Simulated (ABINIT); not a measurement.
Runs of ABINIT 10.8.3 (patched build) on ZrS. The structure is cubic, space group Fm-3m (No. 225). Conventional cell: a = 5.250 Å, b = 5.250 Å, c = 5.250 Å, α = 90.00°, β = 90.00°, γ = 90.00°. Around Zr (site symmetry m-3m) lie 6 S at 2.62 Å. S (site symmetry m-3m) is surrounded by 6 Zr at 2.62 Å. 

```tsv
task	level	potentials or basis	cell	k mesh	cutoff (eV)	cell freedom (optcell)	optimiser (ionmov)	cutoff smearing ecutsm (Ha)	force stop (Ha/bohr)	fine-grid cutoff	gap on the mesh (eV)	pressure (GPa)	relaxed volume (Å³/atom)
single point	LDA	PseudoDojo NC SR LDA v0.4.1 standard	as given	7 × 7 × 7	707	-	-	-	-	-	none	-	-
relaxation of cell and atoms	PBEsol	JTH PAW PBE v2.0	relaxed	7 × 7 × 7	544	2	2	0.5	2e-05	1088.46 eV	none	0.0	(a)
optical spectrum	PBEsol	PseudoDojo NC SR PBEsol v0.4.1 standard	cell relaxed at zero pressure by an earlier run	6 × 6 × 6, with 4 shifts	898	-	-	0.5	-	-	-	-0.1	-
single point	PBEsol	PseudoDojo NC SR PBEsol v0.4.1 standard	cell relaxed	7 × 7 × 7	898	-	-	-	-	-	none	0.0	-
relaxation of cell and atoms	LDA	PseudoDojo NC SR LDA v0.4.1 standard	relaxed	7 × 7 × 7	952	2	2	0.5	2e-05	-	none	0.0	16.93
single point	PBEsol	PseudoDojo NC SR PBEsol v0.4.1 standard	as given	7 × 7 × 7	789	-	-	-	-	-	none	-6.6	-
single point	PBEsol	JTH PAW PBE v2.0	as given	7 × 7 × 7	435	-	-	-	-	870.764 eV	none	-6.6	-
phonons	LDA	PseudoDojo NC SR LDA v0.4.1 standard	cell relaxed at zero pressure by an earlier run	4 × 4 × 4, with 4 shifts	952	-	-	0.5	-	-	-	-0.1	-
```

Alike in all rows: no spin polarisation; smearing fermi-dirac 0.05 eV.

Q: Estimate the missing entries.

A: (a) 17.25.

Caveats: the PAW data sets were made with another functional, which shifts forces and pressure a little (some runs); the intraband (Drude) term is left out (some runs); spectra need much finer meshes, so this one isn't converged (some runs); independent-particle spectra lack excitons (some runs); the mesh is coarse for a metal's response (some runs).

A k mesh can miss the band edges, and the runs leave out spin-orbit coupling on Zr.

A gap of «none» marks a metal or a gap under the smearing width.

Cost: 8 timed runs behind this needed 5.1 s to 2.7 min of wall time each (median 34 s), on 1 to 4 threads or MPI ranks of various Arm Neoverse and Intel Xeon processors. Among them: LDA single point (2 atoms), 5.1 s on 4 MPI ranks; PBEsol single point (3 runs, 2 atoms), 10 to 13 s each on one thread; LDA phonon run, 2.4 min on one thread; PBEsol cell relaxation (2 atoms), 2.4 min on one thread; LDA cell relaxation (2 atoms), 2.7 min on one thread. Launch command of the longest: `abinit run.abi > log 2>&1`. The times give a sense of scale, and aren't a controlled comparison. The hosts were shared, so the times are rough.
